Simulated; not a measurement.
# Zr5Ge3: a trial structure relaxed

Aim: relax Zr5Ge3 from this start, structure listed in a database for this formula (P6_3/mcm, No. 193), and see where it ends.

Computed with an electronic-structure code (DFT PBE, scalar-relativistic, plane waves, PAW, unless a step's input says otherwise).

### Step 1. The system as given

The structure is hexagonal, space group P6_3/mcm (No. 193). The conventional cell has a = 8.077 Å, b = 8.077 Å, c = 5.620 Å, α = 90.00°, β = 90.00°, γ = 120.00°. Zr (site symmetry m2m) is surrounded by 5 Ge at 2.76 to 3.01 Å. Around Zr (site symmetry 32) lie 2 Zr at 2.81 Å and 6 Ge at 2.87 Å. Ge (site symmetry m2m) has 9 Zr at 2.76 to 3.01 Å as nearest neighbours.

As a file:

```cif
data_structure
_symmetry_space_group_name_H-M 'P6_3/mcm'
_symmetry_Int_Tables_number 193
_cell_length_a 8.0772
_cell_length_b 8.0772
_cell_length_c 5.6199
_cell_angle_alpha 90.000
_cell_angle_beta 90.000
_cell_angle_gamma 120.000
_cell_volume 317.53
loop_
_atom_site_label
_atom_site_type_symbol
_atom_site_symmetry_multiplicity
_atom_site_Wyckoff_symbol
_atom_site_fract_x
_atom_site_fract_y
_atom_site_fract_z
_atom_site_occupancy
Zr1 Zr 6 g 0.00000 0.74589 0.75000 1
Zr2 Zr 4 d 0.33333 0.66667 0.50000 1
Ge1 Ge 6 g 0.38805 0.00000 0.75000 1
```

### Step 2. A first look at the start

Input file input.yaml:

```yaml
crystal:
  lattice:
    - [8.0772282356, 0.0, 0.0]
    - [-4.0386141178, 6.9950848442, 0.0]
    - [0.0, 0.0, 5.61993419]
  atoms:
    - { symbol: Zr, position: [0.0, 0.74588944, 0.75] }
    - { symbol: Zr, position: [0.0, 0.25411056, 0.25] }
    - { symbol: Zr, position: [0.74588944, 0.74588944, 0.25] }
    - { symbol: Zr, position: [0.74588944, 0.0, 0.75] }
    - { symbol: Zr, position: [0.25411056, 0.25411056, 0.75] }
    - { symbol: Zr, position: [0.25411056, 0.0, 0.25] }
    - { symbol: Zr, position: [0.33333333, 0.66666667, 0.5] }
    - { symbol: Zr, position: [0.66666667, 0.33333333, 0.0] }
    - { symbol: Zr, position: [0.66666667, 0.33333333, 0.5] }
    - { symbol: Zr, position: [0.33333333, 0.66666667, 0.0] }
    - { symbol: Ge, position: [0.38805351, 0.0, 0.75] }
    - { symbol: Ge, position: [0.38805351, 0.38805351, 0.25] }
    - { symbol: Ge, position: [0.0, 0.61194649, 0.25] }
    - { symbol: Ge, position: [0.0, 0.38805351, 0.75] }
    - { symbol: Ge, position: [0.61194649, 0.61194649, 0.75] }
    - { symbol: Ge, position: [0.61194649, 0.0, 0.25] }
basis:
  ecutwfc: 420
kpoints:
  mp_grid: { grid: [3, 3, 4] }
hamiltonian:
  xc: pbe
scf:
  occupations: { method: gaussian, width: 0.1 }
  lower_state_search: "off"
output:
  forces: true
  stress: true
  eigenvalues: true
```

On the command line:

```bash
$ dft run input.yaml --threads 1 --pin off --max-ram 2560MiB --backend cpu --events-out ev --progress --plain --runs-dir out
```

What it wrote (excerpt; [...] marks lines left out):

```text
Warning: RAYON_NUM_THREADS=1 ignored (pool sized by the plan → 1); use --threads N
[...]
Pseudopotentials: kind: paw
Pseudopotential: Zr, paw, valence charge 12, recommended cutoff 420 eV (normal), Zr.paw
Pseudopotential: Ge, paw, valence charge 14, recommended cutoff 420 eV (normal), Ge.paw
Functional definition: PBE
[...]
Crystal: 16 atoms, lattice volume = 317.531 Å³
Basis set: ecut = 420 eV, 6229 PW (Γ), exchange–correlation on 108×108×80 points (8 copies of the dense FFT grid, shifted against one another)
Bands: 123, of which v1, the nominal top of the filled ones, is band 102 counted from 1 (101 counted from 0)
Symmetry: 24 space group operations
Space group: P63/mcm (ITA 193), of the structure as read, at distance tolerance 6.8e-5 Å
k-points: 9 of 36
[...]
SCF iter   1: F=—  HF=-67621.257965 eV  |F-HF|=—  |Δ(HF+E_count)|=         —  Δρ=6.31e-3  dr2=6.00e-1  ethr=1.77e-3  ⟨swp⟩=5.1  Hψ=4260  notcnv=0
[...]
SCF iter   9: F=-67621.189251 eV  HF=-67621.189251 eV  |F-HF|=2.23e-9  |Δ(HF+E_count)|=   1.92e-8  Δρ=9.55e-7  dr2=4.45e-9  ethr=4.90e-11  ⟨swp⟩=9.2  Hψ=3907  notcnv=0
[...]
SCF converged after 9 iterations
Free energy (F): -67621.189251 eV
[...]
E sigma→0 (E₀):  -67621.161697 eV
Entropy (-TS):   -0.055109 eV (-3.444 meV/atom)
Fermi energy:    14.174742 eV
[...]
--- Forces (eV/Å), atoms counted from 1 ---
  atom   1  Zr    -0.07122475     0.12336488     0.00000000
  atom   2  Zr     0.07122475    -0.12336488    -0.00000000
  atom   3  Zr     0.07122475     0.12336488    -0.00000000
  atom   4  Zr     0.14244950     0.00000000    -0.00000000
  atom   5  Zr    -0.07122475    -0.12336488     0.00000000
  atom   6  Zr    -0.14244950     0.00000000     0.00000000
  atom   7  Zr     0.00000000    -0.00000000     0.00000000
  atom   8  Zr    -0.00000000     0.00000000     0.00000000
[...]
--- Stress (GPa, compression-positive) ---
        1.240934      -0.000000      -0.000000
       -0.000000       1.240934       0.000000
       -0.000000       0.000000       0.537727
  P = ⅓ Tr σ = 1.0065 GPa (10.065 kbar)
--- Band table (eV; the first three rows and the last of 9) ---
[...]
```

Wall time 19 s (1 thread of Arm Neoverse V2, shared host); peak memory 0.73 GiB.

Read-out: pressure 1.0 GPa, largest force 0.14 eV/Å, gap on this mesh none (metal). By this gap the next run takes a mesh of 6×6×8.

### Step 3. Relaxing cell and atoms

input.yaml: that of step 2 with these lines changed.

```diff
@@ -25,3 +25,3 @@
 kpoints:
-  mp_grid: { grid: [3, 3, 4] }
+  mp_grid: { grid: [6, 6, 8] }
 hamiltonian:
@@ -30,3 +30,2 @@
   occupations: { method: gaussian, width: 0.1 }
-  lower_state_search: "off"
 output:
@@ -35 +34,6 @@
   eigenvalues: true
+relax:
+  adjacent_minimum: "off"
+  f_tol: 0.01
+  max_steps: 80
+  cell: { stress_tol: 0.05 }
```

On the command line:

```bash
$ dft run input.yaml --threads 1 --pin off --max-ram 2560MiB --backend cpu --events-out ev --progress --plain --runs-dir out
```

What it wrote:

```text
Warning: RAYON_NUM_THREADS=1 ignored (pool sized by the plan → 1); use --threads N
Engine: dft, aarch64-unknown-linux-gnu
[... 4 set-up lines as earlier in the session ...]
  parameter kappa = 0.804
  parameter beta = 0.06672455060314922
  exchange = pbe_x(kappa = kappa, mu = beta*pi^2/3)
  correlation = pbe_c(beta = beta)
Crystal: 16 atoms, lattice volume = 317.531 Å³
Basis set: ecut = 420 eV, 6229 PW (Γ), exchange–correlation on 108×108×80 points (8 copies of the dense FFT grid, shifted against one another)
Bands: 123, of which v1, the nominal top of the filled ones, is band 102 counted from 1 (101 counted from 0)
[... 2 set-up lines as earlier in the session ...]
k-points: 35 of 288
Non-local potential: Zr, projectors of the file, l = 0: 3, l = 1: 2, l = 2: 2, l = 3: 2
Non-local potential: Ge, projectors of the file, l = 0: 2, l = 1: 2, l = 2: 3, l = 3: 1
PAW form: soft (Blöchl's): semilocal exchange-correlation on the pseudo side does not see the compensation charge
PAW one-centre angular grid: Zr, 590 points (default); XC on 64 Gauss nodes
PAW one-centre angular grid: Ge, 590 points (default); XC on 64 Gauss nodes
Initial density: superposition of atomic densities (neutral atoms: chi_scale 0, normalization atom), corrected by the library's trained network
Initial wavefunctions: pseudopotential atomic-orbital guess
Functional: x = pbe(κ = 0.804, μ = 0.2195149727645171), c = pbe(β = 0.06672455060314922)
SCF iter   1: F=—  HF=-67621.307544 eV  |F-HF|=—  |Δ(HF+E_count)|=         —  Δρ=4.53e-3  dr2=3.57e-1  ethr=1.77e-3  ⟨swp⟩=5.0  Hψ=16487  notcnv=0
preconditioner: auto → Kerker (q_TF=auto, 2.534 Å⁻¹)  [metal: Δε(μ)=0.018 eV  Ē_g=19.481 eV  σ=0.100 eV  W_gap=0.10  n_scr=82 (ndim 8)  ℏωp=28.3 eV  f_vac=0.000  D(μ)=5.89/eV (n_scr^D=32)]
SCF iter   2: F=—  HF=-67621.276031 eV  |F-HF|=—  |Δ(HF+E_count)|=   3.15e-2  Δρ=2.09e-3  dr2=6.85e-2  ethr=1.75e-4  ⟨swp⟩=1.0  Hψ=4970  notcnv=0
SCF iter   3: F=—  HF=-67621.269460 eV  |F-HF|=—  |Δ(HF+E_count)|=   6.57e-3  Δρ=8.48e-4  dr2=9.64e-3  ethr=3.36e-5  ⟨swp⟩=2.0  Hψ=4341  notcnv=0
SCF iter   4: F=—  HF=-67621.267432 eV  |F-HF|=—  |Δ(HF+E_count)|=   2.03e-3  Δρ=2.36e-4  dr2=5.45e-4  ethr=4.73e-6  ⟨swp⟩=2.0  Hψ=4729  notcnv=0
SCF iter   5: F=—  HF=-67621.267345 eV  |F-HF|=—  |Δ(HF+E_count)|=   8.64e-5  Δρ=1.41e-4  dr2=6.96e-5  ethr=2.67e-7  ⟨swp⟩=2.0  Hψ=6015  notcnv=0
SCF iter   6: F=—  HF=-67621.267487 eV  |F-HF|=—  |Δ(HF+E_count)|=   1.42e-4  Δρ=4.62e-5  dr2=9.15e-6  ethr=3.41e-8  ⟨swp⟩=2.0  Hψ=6077  notcnv=0
SCF iter   7: F=—  HF=-67621.267337 eV  |F-HF|=—  |Δ(HF+E_count)|=   1.50e-4  Δρ=1.14e-5  dr2=4.14e-7  ethr=4.48e-9  ⟨swp⟩=2.0  Hψ=4747  notcnv=0
SCF iter   8: F=-67621.267337 eV  HF=-67621.267337 eV  |F-HF|=2.74e-9  |Δ(HF+E_count)|=   3.00e-8  Δρ=2.70e-6  dr2=2.24e-8  ethr=4.90e-11  ⟨swp⟩=9.4  Hψ=16460  notcnv=0
SCF 1 converged in 8 iterations: F = -67621.267337 eV  dr2 = 2.24e-8
relax step   1: F+E_penalty+E_count = -67621.26733689 eV  Δ(F+E_penalty+E_count) = +0.000e0 eV  max|allowed force component| = 5.652e-2 eV/Å  Δτ_max = 0.0000 Å  P = +0.844 GPa  Ω = 317.531 Å³  (8 SCF iters, dr2 threshold 1.00e-7 eV, accepted)
[... 14 lines left out ...]
relax step   2: F+E_penalty+E_count = -67621.24473978 eV  Δ(F+E_penalty+E_count) = +2.260e-2 eV  max|allowed force component| = 1.110e-1 eV/Å  Δτ_max = 0.0131 Å  P = -1.739 GPa  Ω = 323.836 Å³  energy of the carried Pulay correction = -1.093e-3 eV  (7 SCF iters, dr2 threshold 1.60e-6 eV, rejected (line search))
[... 14 lines left out ...]
relax step   3: F+E_penalty+E_count = -67621.27343383 eV  Δ(F+E_penalty+E_count) = -6.097e-3 eV  max|allowed force component| = 1.187e-2 eV/Å  Δτ_max = 0.0064 Å  P = +0.003 GPa  Ω = 319.427 Å³  energy of the carried Pulay correction = -3.308e-4 eV  (9 SCF iters, accepted)
[... 11 lines left out ...]
relax step   4: F+E_penalty+E_count = -67621.27347489 eV  Δ(F+E_penalty+E_count) = -4.106e-5 eV  max|allowed force component| = 3.978e-3 eV/Å  Δτ_max = 0.0014 Å  P = -0.007 GPa  Ω = 319.487 Å³  energy of the carried Pulay correction = -3.411e-4 eV  (7 SCF iters, dr2 threshold 8.81e-9 eV, accepted)
[... 9 lines left out ...]
relax step   5: F+E_penalty+E_count = -67621.27382604 eV  Δ(F+E_penalty+E_count) = -3.512e-4 eV  max|allowed force component| = 3.980e-3 eV/Å  Δτ_max = 0.0000 Å  P = -0.007 GPa  Ω = 319.487 Å³  stress off target by 1.76e-2 GPa  SCF on the basis re-selected at this cell (its energy is not comparable with the rows above)  (4 SCF iters)
basis re-selected at this cell: Δ(F+E_penalty+E_count) = -3.512e-4 eV, ΔP = +0.000 GPa vs the last step (what re-selecting the basis moved, of the pressure what is left beyond the Pulay correction that the steps carried, after the strain that the cell walked since its last selection, with what the two solves' SCF thresholds leave and, on support functions, any second-order correction that the steps lacked; it is no measure of the basis error at this ecutwfc). The dense FFT grid was sized anew with the basis: this SCF ran on 60×60×40 points, the steps before it on 54×54×40, so part of this shift can come from that change (see relax.cell in the input reference). This SCF's stress stands 1.76e-2 GPa from its target on what of the cell is left free (relax.cell.stress_tol is 5.00e-2 GPa) and its largest allowed force component is 3.98e-3 eV/Å (relax.f_tol is 1.00e-2 eV/Å): within both
SCF converged after 4 iterations
Free energy (F): -67621.273826 eV
Harris-Foulkes:  -67621.273826 eV  (|F-HF|=1.16e-10)
Internal energy: -67621.241909 eV  (E = F + TS)
E sigma→0 (E₀):  -67621.257868 eV
Entropy (-TS):   -0.031917 eV (-1.995 meV/atom)
Fermi energy:    14.105319 eV
--- Per-component energies (eV) ---
  E_band       = -1347.833854
  E_kinetic    = 4011.215074
  E_local      = -19643.982059  (includes V_loc(G=0)·N_el)
  E_nonlocal   = 3310.687905
  E_hartree    = 7986.211990
  E_xc         = -2080.384456
  E_vxc        = -2311.419924  (∫ρ·V_xc dr)
  E_paw        = -41662.205540  (= ΣΔE_a)
  E_vpaw       = -2686.760468  (= ΣTr[D̂ρ^β])
  E_aug_tail   = 0.002196  (compensation charges beyond the density's cutoff)
  E_ewald      = -19542.787019
  E_smearing   = -0.031917  (= −TS)
  E_closure    = -0.000000  (closes the sum)
  Σ components = -67621.273826   (vs F -67621.273826, Δ=0.00e0)
--- Forces (eV/Å), atoms counted from 1 ---
  atom   1  Zr    -0.00078620     0.00136174     0.00000000
  atom   2  Zr     0.00078620    -0.00136174    -0.00000000
  atom   3  Zr     0.00078620     0.00136174    -0.00000000
  atom   4  Zr     0.00157240    -0.00000000     0.00000000
  atom   5  Zr    -0.00078620    -0.00136174     0.00000000
  atom   6  Zr    -0.00157240     0.00000000    -0.00000000
  atom   7  Zr     0.00000000    -0.00000000     0.00000000
  atom   8  Zr    -0.00000000     0.00000000     0.00000000
  atom   9  Zr    -0.00000000     0.00000000    -0.00000000
  atom  10  Zr     0.00000000    -0.00000000    -0.00000000
  atom  11  Ge    -0.00397983    -0.00000000     0.00000000
  atom  12  Ge    -0.00198992    -0.00344663     0.00000000
  atom  13  Ge    -0.00198992     0.00344663    -0.00000000
  atom  14  Ge     0.00198992    -0.00344663     0.00000000
  atom  15  Ge     0.00198992     0.00344663    -0.00000000
  atom  16  Ge     0.00397983     0.00000000    -0.00000000
  max |Σ_I F_I| component: 1.68e-17 eV/Å
--- Stress (GPa, compression-positive) ---
       -0.001550       0.000000      -0.000000
       -0.000000      -0.001550       0.000000
       -0.000000       0.000000      -0.017628
  P = ⅓ Tr σ = -0.0069 GPa (-0.069 kbar)
--- Band table (eV; the first three rows and the last of 35) ---
  k-point 0: bands = ["-34.8893", "-34.8695", "-34.8695", "-34.8540", "-34.8530", "-34.8530", "-34.3194", "-34.3183", "-34.1166", "-34.1163", "-13.1840", "-13.1617", "-13.0857", "-13.0352", "-13.0068", "-13.0068", "-12.9915", "-12.9915", "-12.9425", "-12.9425", "-12.9128", "-12.8899", "-12.8767", "-12.8767", "-12.8750", "-12.8750", "-12.8687", "-12.8687", "-12.7951", "-12.7349", "-12.4035", "-12.4035", "-12.3984", "-12.3984", "-12.2413", "-12.2413", "-12.2369", "-12.2369", "-11.5860", "-11.5793", "-9.7807", "-9.7777", "-9.7755", "-9.7755", "-9.7724", "-9.7720", "-9.7720", "-9.7689", "-9.7689", "-9.7652", "-9.7516", "-9.7511", "-9.7511", "-9.7501", "-9.7501", "-9.7436", "-9.7425", "-9.7425", "-9.7369", "-9.7369", "-9.7367", "-9.7367", "-9.7349", "-9.7290", "-9.7254", "-9.7254", "-9.7229", "-9.7229", "-9.7209", "-9.7193", "3.9492", "5.3200", "5.3200", "6.0319", "6.0319", "6.2906", "9.5106", "9.9975", "10.3456", "10.3456", "10.7181", "10.7196", "10.7196", "11.1420", "11.1420", "11.4882", "11.4882", "12.4165", "12.4750", "12.4750", "12.5734", "12.5734", "12.7319", "12.7337", "12.7512", "12.8151", "12.8151", "13.1029", "13.3721", "13.3785", "13.3785", "13.3847", "14.5406", "14.5722", "14.5722", "14.6184", "14.6184", "14.6403", "15.2587", "15.2587", "15.6609", "16.4126", "16.4126", "16.5362", "16.5362", "17.0169", "17.0757", "17.0757", "17.1538", "17.1538", "17.1809", "17.3534", "17.3534"]
[... 3 lines left out ...]
--- Relaxed structure (4 steps of the walk, 3 accepted, 1 SCFs on fresh bases) ---
  F+E_penalty+E_count = -67621.27382604 eV   max|allowed force component| = 3.980e-3 eV/Å   (the final SCF, on the basis selected at the relaxed cell)
  cell:  # Å, volume = 319.4866 Å³
    - [8.098472683723381, 1.211359156404481e-33, -5.255021225205239e-19]
    - [-4.049236341861691, 7.0134830759587885, 2.627510612602619e-19]
    - [-3.6563128577363205e-19, -5.28836721056254e-35, 5.624912715298601]
  atoms:
    - { symbol: Zr, position: [3.3861133455616745e-20, 0.7465054493948658, 0.7499999999999999] }
    - { symbol: Zr, position: [2.776686266011412e-17, 0.25349455060513404, 0.25] }
    - { symbol: Zr, position: [0.7465054493948658, 0.7465054493948658, 0.25] }
    - { symbol: Zr, position: [0.7465054493948658, -1.4339904876688344e-37, 0.7499999999999999] }
    - { symbol: Zr, position: [0.25349455060513404, 0.25349455060513404, 0.7499999999999999] }
    - { symbol: Zr, position: [0.253494550605134, -3.6853555533094645e-35, 0.25] }
    - { symbol: Zr, position: [0.3333333333333333, 0.6666666666666666, 0.5] }
    - { symbol: Zr, position: [0.6666666666666666, 0.3333333333333333, -6.018531076210112e-36] }
    - { symbol: Zr, position: [0.6666666666666666, 0.3333333333333333, 0.5] }
    - { symbol: Zr, position: [0.3333333333333333, 0.6666666666666666, 1.0558510253723135e-35] }
    - { symbol: Ge, position: [0.3882073468992477, 2.150985731503583e-36, 0.7499999999999999] }
    - { symbol: Ge, position: [0.38820734689924763, 0.38820734689924763, 0.25] }
    - { symbol: Ge, position: [-5.549986418677262e-17, 0.6117926531007521, 0.25] }
    - { symbol: Ge, position: [-2.7721714482173296e-17, 0.38820734689924763, 0.7499999999999999] }
    - { symbol: Ge, position: [0.6117926531007523, 0.6117926531007521, 0.7499999999999999] }
    - { symbol: Ge, position: [0.6117926531007523, 2.1509857315035696e-36, 0.25] }
```

Run time: 7.1 min. Hardware: 1 thread of Arm Neoverse V2, shared host; peak memory 1.2 GiB.

Relaxation path:

```csv
step,E - E(step 1) (eV/cell),largest force component (eV/Å),pressure (GPa),volume (Å³)
1,0.0000,0.0565,0.84,317.53
2,0.0226,0.1110,-1.74,323.84
3,-0.0061,0.0119,0.00,319.43
4,-0.0061,0.0040,-0.01,319.49
5,-0.0065,0.0040,-0.01,319.49
```

Step 1 is the start. Step 5 repeats the geometry before it on a plane-wave basis chosen anew for that cell, so its energy need not be comparable with the rows above. Step 2 was tried and not accepted.

|  | before | after | change |
| --- | --- | --- | --- |
| a (Å) | 8.077 | 8.098 | +0.3 % |
| b (Å) | 8.077 | 8.098 | +0.3 % |
| c (Å) | 5.620 | 5.625 | +0.1 % |
| volume (Å³/atom) | 19.85 | 19.97 | +0.6 % |
| shortest distance (Å) | 2.758 | 2.765 | +0.3 % |
| space group (0.01 Å) | P6_3/mcm | P6_3/mcm | same |

The run keeps the 24 symmetry operations of the start, so it could not have lowered the symmetry.

### Step 4. Results

Formation energies count from the elements, computed with the same settings in runs not shown here.

| quantity | value |
| --- | --- |
| cell | a = 8.098 Å, b = 8.098 Å, c = 5.625 Å, α = 90.00°, β = 90.00°, γ = 120.00° |
| space group | P6_3/mcm (No. 193) |
| volume | 19.97 Å³/atom |
| gap on the mesh | none (metal) |
| formation energy from the elements | -0.814 eV/atom |

The space group stayed P6_3/mcm, and from the first guess the volume went from 19.85 to 19.97 Å³/atom. With -0.81 eV/atom it lies under the elements, which doesn't yet make it stable against other compounds of them.
